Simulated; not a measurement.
# BGaH₄OS₂: single points with varied inputs

Aim: run BGaH₄OS₂ under a spread of inputs, and see what each costs and gives.

Computed with an electronic-structure code, Gaussian basis. Level: the settings change from run to run.

### 1 The relaxed structure

The structure was relaxed beforehand with PBE0-D4 in a triple-zeta def2 set.

SMILES `OBS[S][GaH2]`, 9 atoms, charge 0, spin multiplicity 1.

Atoms are counted from 1 here; the program's logs count them from 0.

Bond lengths: O1–B2 1.329 Å, O1–H6 0.979 Å, B2–S3 1.855 Å, B2–H7 1.192 Å, S3–S4 2.094 Å, S4–Ga5 2.295 Å, Ga5–H8 1.553 Å, Ga5–H9 1.556 Å. Angles: B2–O1–H6 110.8°, O1–B2–S3 120.8°, O1–B2–H7 122.7°, S3–B2–H7 116.5°, B2–S3–S4 101.1°, S3–S4–Ga5 69.3°, S4–Ga5–H8 114.7°, S4–Ga5–H9 113.3°, H8–Ga5–H9 131.5°.

### 2 r2SCAN/aug-pcseg-2

This run has D4 dispersion, the search for lower states set to light.

in.yaml reads:

```yaml
crystal:
  periodic: [false, false, false]
  atoms:
    - {symbol: O, position_ang: [1.083962, 1.622554, -0.336570]}
    - {symbol: B, position_ang: [1.518503, 0.371556, -0.220833]}
    - {symbol: S, position_ang: [0.494575, -1.049036, -0.831456]}
    - {symbol: S, position_ang: [-1.238622, -0.054898, -1.458055]}
    - {symbol: Ga, position_ang: [-1.453078, -0.773090, 0.710938]}
    - {symbol: H, position_ang: [0.193410, 1.645075, -0.742897]}
    - {symbol: H, position_ang: [2.578512, 0.098294, 0.250065]}
    - {symbol: H, position_ang: [-2.117292, -2.168051, 0.869617]}
    - {symbol: H, position_ang: [-1.059970, 0.307596, 1.759181]}
basis:
  gaussian: {orbitals: aug-pcseg-2}
hamiltonian: {xc: {name: r2SCAN}, dispersion: d4}
scf: {lower_state_search: light}
```

Started as:

```console
$ dft run in.yaml --threads 4 --pin off --events-out ev --progress --plain --max-ram 10444MiB
```

Output:

```text
Functional definition: r2SCAN
  name "r2SCAN"
  cite "Furness, Kaplan, Ning, Perdew & Sun, J. Phys. Chem. Lett. 11, 8208 (2020) doi:10.1021/acs.jpclett.0c02405"
  cite "Furness, Kaplan, Ning, Perdew & Sun, J. Phys. Chem. Lett. 11, 9248 (2020) doi:10.1021/acs.jpclett.0c03077"
  parent r2scan
  parameter k0 = 0.174
  parameter k1 = 0.065
  parameter a1 = 4.9479
  exchange = r2scan_x(k0 = k0, k1 = k1, a1 = a1)
  correlation = r2scan_c
1735 factors; their error is unknown
mean field evaluation 1: about -76833.2677 eV, gradient 6.1e1 eV
mean field evaluation 2: about -76796.6047 eV, gradient 1.4e2 eV
mean field evaluation 4: about -76839.8325 eV, gradient 1.3e1 eV
mean field evaluation 8: about -76840.1469 eV, gradient 1.4e-1 eV
mean field evaluation 16: about -76840.0892 eV, gradient 1.4e-3 eV
mean field -76840.08919023 eV, -2823.8211936577 hartree, gradient 2.5e-5 eV, S^2 0.000000; 0 other end points of the search recorded, 0 dependent functions left out
reference -76840.08921527 eV, -2823.8211945780 hartree; 40, 40 occupied and 303, 303 virtual orbitals, 1735 factors
Total energy: -76840.15744266 eV, -2823.8237018885 hartree
```

Run time: 9 s. Hardware: 4 threads of AMD EPYC 7B13, shared host; peak memory 0.73 GiB.

### 3 B97M-V/aug-cc-pVTZ

Set apart from the defaults: charge +1, multiplicity 2.

Changes to in.yaml since step 2:

```diff
@@ -13,4 +13,5 @@
 basis:
-  gaussian: {orbitals: aug-pcseg-2}
-hamiltonian: {xc: {name: r2SCAN}, dispersion: d4}
-scf: {lower_state_search: light}
+  gaussian: {orbitals: aug-cc-pVTZ}
+total_charge: 1
+magnetization: {spin_polarized: true, initial_magnetization: 1}
+hamiltonian: {xc: {name: B97M-V}}
```

Same command.

Output:

```text
Functional definition: B97M-V
  name "B97M-V"
  cite "Mardirossian & Head-Gordon, J. Chem. Phys. 142, 074111 (2015) doi:10.1063/1.4907719"
  cite "Becke, J. Chem. Phys. 107, 8554 (1997) doi:10.1063/1.475007"
  cite "Vydrov & Van Voorhis, J. Chem. Phys. 133, 244103 (2010) doi:10.1063/1.3521275"
  # Of w^i u^j: cxij and so on, Table III.
  parameter cx00 = 1.000
  parameter cx01 = 1.308
  parameter cx02 = 1.901
  parameter cx10 = 0.416
  parameter cx11 = 3.070
  parameter css00 = 1.000
  parameter css02 = -1.855
  parameter css10 = -5.668
  parameter css32 = -20.497
  parameter css42 = -20.364
  parameter cos00 = 1.000
  parameter cos01 = 1.573
  parameter cos03 = -6.298
  parameter cos10 = 2.535
  parameter cos32 = -6.427
  parameter b = 6.0
  parameter c = 0.01
  gx(w, u) = cx00 + cx01*u + cx02*u^2 + (cx10 + cx11*u)*w
  gss(w, u) = css00 + css02*u^2 + css10*w + (css32*w^3 + css42*w^4)*u^2
  gos(w, u) = cos00 + cos01*u + cos03*u^3 + cos10*w + cos32*w^3*u^2
  exchange = spin_sum(e_x_unif_s*gx(b97_w, b97_u_x))
  correlation = spin_sum(e_c_pw_mod_same_spin*gss(b97_w, b97_u_same))
      + integral(e_c_pw_mod_opposite_spin*gos(b97_w_opposite, b97_u_opposite)) + vv10(b, c)
1821 factors; their error is unknown
mean field evaluation 1: about -76805.2047 eV, gradient 5.7e1 eV
mean field evaluation 2: about -76617.6688 eV, gradient 1.4e2 eV
mean field evaluation 4: about -76813.7383 eV, gradient 2.4e1 eV
mean field evaluation 8: about -76817.9684 eV, gradient 2.5e0 eV
mean field evaluation 16: about -76817.9596 eV, gradient 2.8e-2 eV
mean field evaluation 32: about -76817.9596 eV, gradient 2.0e-5 eV
mean field -76817.95964397 eV, -2823.0079478326 hartree, gradient 2.0e-5 eV, S^2 0.754322; 5 other end points of the search recorded, 0 dependent functions left out
reference -76817.95972200 eV, -2823.0079507004 hartree; 40, 39 occupied and 303, 304 virtual orbitals, 1821 factors
Total energy: -76817.95972200 eV, -2823.0079507004 hartree
```

Wall time 50 s (4 threads of AMD EPYC 7B13, shared host); peak memory 1.4 GiB.

⟨S²⟩ 0.754.

### 4 rPW86-PBE/aug-pcseg-2

This run has atoms shaken by 0.15 Å, finite nuclei, D3(BJ) with three-body dispersion, high accuracy.

in.yaml reads:

```yaml
crystal:
  periodic: [false, false, false]
  atoms:
    - {symbol: O, position_ang: [1.143991, 1.611926, -0.047310]}
    - {symbol: B, position_ang: [1.554198, -0.099256, -0.343044]}
    - {symbol: S, position_ang: [0.429222, -1.053022, -0.657764]}
    - {symbol: S, position_ang: [-1.314580, -0.070975, -1.276317]}
    - {symbol: Ga, position_ang: [-1.225196, -0.672580, 0.768801]}
    - {symbol: H, position_ang: [0.083327, 1.678133, -0.760610]}
    - {symbol: H, position_ang: [2.374994, 0.114102, 0.554817]}
    - {symbol: H, position_ang: [-2.101752, -2.423500, 0.675386]}
    - {symbol: H, position_ang: [-0.958553, 0.254757, 1.568327]}
basis:
  gaussian: {orbitals: aug-pcseg-2, nuclear_model: gaussian}
hamiltonian: {xc: {name: rPW86-PBE}, dispersion: d3bjatm}
accuracy: high
output: {forces: true}
```

Launched as before.

Output:

```text
Functional definition: rPW86-PBE
  name "rPW86-PBE"
  cite "Murray, Lee & Langreth, J. Chem. Theory Comput. 5, 2754 (2009) doi:10.1021/ct900365q"
  cite "Perdew, Burke & Ernzerhof, Phys. Rev. Lett. 77, 3865 (1996) doi:10.1103/PhysRevLett.77.3865"
  parent pbe
  exchange = rpw86_x
  correlation = pbe_c
5254 factors; integrals over basis functions are off by at most 4.3e-9 eV
mean field evaluation 1: about -76869.8366 eV, gradient 8.0e1 eV
mean field evaluation 2: about -76664.6656 eV, gradient 2.1e2 eV
mean field evaluation 4: about -76880.0068 eV, gradient 3.1e1 eV
mean field evaluation 8: about -76882.7464 eV, gradient 9.6e-1 eV
mean field evaluation 16: about -76882.7463 eV, gradient 2.1e-3 eV
mean field -76882.74628740 eV, -2825.3888130647 hartree, gradient 2.7e-8 eV, S^2 0.000000; 0 other end points of the search recorded, 0 dependent functions left out
the calculation of the forces begins
reference -76882.74630707 eV, -2825.3888137876 hartree; 40, 40 occupied and 303, 303 virtual orbitals, 5254 factors
Total energy: -76883.05533332 eV, -2825.4001702930 hartree
Atom 0 at     1.143991     1.611926    -0.047310 Å, force    -2.992114    -3.059235    -4.073863 eV/Å
Atom 1 at     1.554198    -0.099256    -0.343044 Å, force     7.134739    12.808614     5.686677 eV/Å
Atom 2 at     0.429222    -1.053022    -0.657764 Å, force    -5.787948    -8.943616    -4.579675 eV/Å
Atom 3 at    -1.314580    -0.070975    -1.276317 Å, force    -0.302328     1.344960    -3.042383 eV/Å
Atom 4 at    -1.225196    -0.672580     0.768801 Å, force    -4.782692    -8.541032    -1.734667 eV/Å
Atom 5 at     0.083327     1.678133    -0.760610 Å, force     3.620319    -0.310922     2.606096 eV/Å
Atom 6 at     2.374994     0.114102     0.554817 Å, force     0.219026    -1.455624    -1.205408 eV/Å
Atom 7 at    -2.101752    -2.423500     0.675386 Å, force     1.140919     2.082037     0.452806 eV/Å
Atom 8 at    -0.958553     0.254757     1.568327 Å, force     1.750079     6.074817     5.890418 eV/Å
Dipole moment:    -0.082475    -0.214283    -0.083170 e Å
```

It took 49 s on 4 threads of AMD EPYC 7B13, shared host; peak memory 4 GiB.

Largest force 15.726 eV/Å, dipole 1.17 D.

### 5 r2SCAN/def2-TZVPD

Set apart from the defaults: charge +1, multiplicity 2, atoms shaken by 0.08 Å.

in.yaml reads:

```yaml
crystal:
  periodic: [false, false, false]
  atoms:
    - {symbol: O, position_ang: [0.894130, 1.662783, -0.575684]}
    - {symbol: B, position_ang: [1.556394, 0.479800, -0.306023]}
    - {symbol: S, position_ang: [0.531167, -0.901061, -0.675853]}
    - {symbol: S, position_ang: [-1.087234, -0.011855, -1.304782]}
    - {symbol: Ga, position_ang: [-1.457875, -0.740526, 0.821323]}
    - {symbol: H, position_ang: [0.163400, 1.648246, -0.842651]}
    - {symbol: H, position_ang: [2.666398, 0.274923, 0.298676]}
    - {symbol: H, position_ang: [-2.257347, -2.185257, 0.907612]}
    - {symbol: H, position_ang: [-0.984237, 0.261544, 1.800331]}
basis:
  gaussian: {orbitals: def2-TZVPD}
total_charge: 1
magnetization: {spin_polarized: true, initial_magnetization: 1}
hamiltonian: {xc: {name: r2SCAN}}
```

Launched as before.

Output:

```text
Functional definition: r2SCAN
  name "r2SCAN"
  cite "Furness, Kaplan, Ning, Perdew & Sun, J. Phys. Chem. Lett. 11, 8208 (2020) doi:10.1021/acs.jpclett.0c02405"
  cite "Furness, Kaplan, Ning, Perdew & Sun, J. Phys. Chem. Lett. 11, 9248 (2020) doi:10.1021/acs.jpclett.0c03077"
  parent r2scan
  parameter k0 = 0.174
  parameter k1 = 0.065
  parameter a1 = 4.9479
  exchange = r2scan_x(k0 = k0, k1 = k1, a1 = a1)
  correlation = r2scan_c
1515 factors; their error is unknown
mean field evaluation 1: about -76809.6800 eV, gradient 6.7e1 eV
mean field evaluation 2: about -76519.1281 eV, gradient 1.7e2 eV
mean field evaluation 4: about -76824.1552 eV, gradient 2.2e1 eV
mean field evaluation 8: about -76827.2846 eV, gradient 1.8e0 eV
mean field evaluation 16: about -76827.2715 eV, gradient 3.7e-2 eV
mean field evaluation 32: about -76823.4205 eV, gradient 1.8e1 eV
mean field -76827.27146046 eV, -2823.3501507769 hartree, gradient 2.2e-5 eV, S^2 0.756642; 5 other end points of the search recorded, 0 dependent functions left out
reference -76827.27148494 eV, -2823.3501516766 hartree; 40, 39 occupied and 219, 220 virtual orbitals, 1515 factors
Total energy: -76827.27148494 eV, -2823.3501516766 hartree
```

Run time: 21 s. Hardware: 4 threads of AMD EPYC 7B13, shared host; peak memory 0.73 GiB.

⟨S²⟩ 0.757.

### 6 revPBE/def2-SVPD

This run has charge +1, multiplicity 2, D3(BJ) with three-body dispersion.

in.yaml reads:

```yaml
crystal:
  periodic: [false, false, false]
  atoms:
    - {symbol: O, position_ang: [1.083962, 1.622554, -0.336570]}
    - {symbol: B, position_ang: [1.518503, 0.371556, -0.220833]}
    - {symbol: S, position_ang: [0.494575, -1.049036, -0.831456]}
    - {symbol: S, position_ang: [-1.238622, -0.054898, -1.458055]}
    - {symbol: Ga, position_ang: [-1.453078, -0.773090, 0.710938]}
    - {symbol: H, position_ang: [0.193410, 1.645075, -0.742897]}
    - {symbol: H, position_ang: [2.578512, 0.098294, 0.250065]}
    - {symbol: H, position_ang: [-2.117292, -2.168051, 0.869617]}
    - {symbol: H, position_ang: [-1.059970, 0.307596, 1.759181]}
basis:
  gaussian: {orbitals: def2-SVPD}
total_charge: 1
magnetization: {spin_polarized: true, initial_magnetization: 1}
hamiltonian: {xc: {name: revPBE}, dispersion: d3bjatm}
output: {forces: true}
```

Launched as before.

Output:

```text
Functional definition: revPBE
  name "revPBE"
  cite "Zhang & Yang, Phys. Rev. Lett. 80, 890 (1998) doi:10.1103/PhysRevLett.80.890"
  cite "Perdew, Burke & Ernzerhof, Phys. Rev. Lett. 77, 3865 (1996) doi:10.1103/PhysRevLett.77.3865"
  parameter kappa = 1.245
  parameter beta = 0.06672455060314922
  exchange = pbe_x(kappa = kappa, mu = beta*pi^2/3)
  correlation = pbe_c(beta = beta)
1555 factors; their error is unknown
mean field evaluation 1: about -76793.3529 eV, gradient 5.8e1 eV
mean field evaluation 2: about -76567.0231 eV, gradient 1.6e2 eV
mean field evaluation 4: about -76799.6321 eV, gradient 3.0e1 eV
mean field evaluation 8: about -76806.9417 eV, gradient 2.2e0 eV
mean field evaluation 16: about -76806.9362 eV, gradient 2.4e-3 eV
mean field evaluation 32: about -76804.4754 eV, gradient 9.0e0 eV
mean field -76806.93618950 eV, -2822.6028433530 hartree, gradient 1.2e-5 eV, S^2 0.752778; 6 other end points of the search recorded, 0 dependent functions left out
the calculation of the forces begins
reference -76806.93626518 eV, -2822.6028461340 hartree; 40, 39 occupied and 127, 128 virtual orbitals, 1555 factors
Total energy: -76807.57644738 eV, -2822.6263723960 hartree
Atom 0 at     1.083962     1.622554    -0.336570 Å, force    -0.380815     0.218642     0.040741 eV/Å
Atom 1 at     1.518503     0.371556    -0.220833 Å, force     0.797203     0.684107    -0.077359 eV/Å
Atom 2 at     0.494575    -1.049036    -0.831456 Å, force     0.165282    -1.130280    -0.262200 eV/Å
Atom 3 at    -1.238622    -0.054898    -1.458055 Å, force    -0.354443     0.313242    -0.682183 eV/Å
Atom 4 at    -1.453078    -0.773090     0.710938 Å, force    -0.540372    -0.556430     0.999282 eV/Å
Atom 5 at     0.193410     1.645075    -0.742897 Å, force     0.153113     0.674273    -0.033429 eV/Å
Atom 6 at     2.578512     0.098294     0.250065 Å, force     0.236795    -0.366423     0.150762 eV/Å
Atom 7 at    -2.117292    -2.168051     0.869617 Å, force    -0.050593    -0.159487    -0.082081 eV/Å
Atom 8 at    -1.059970     0.307596     1.759181 Å, force    -0.026170     0.322356    -0.053533 eV/Å
Dipole moment:    -0.128326    -0.053802    -0.115419 e Å
```

Run time: 7 s. Hardware: 4 threads of AMD EPYC 7B13, shared host; peak memory 0.41 GiB.

Largest force 1.265 eV/Å, ⟨S²⟩ 0.753.

(Continued in part 2 of 2.)
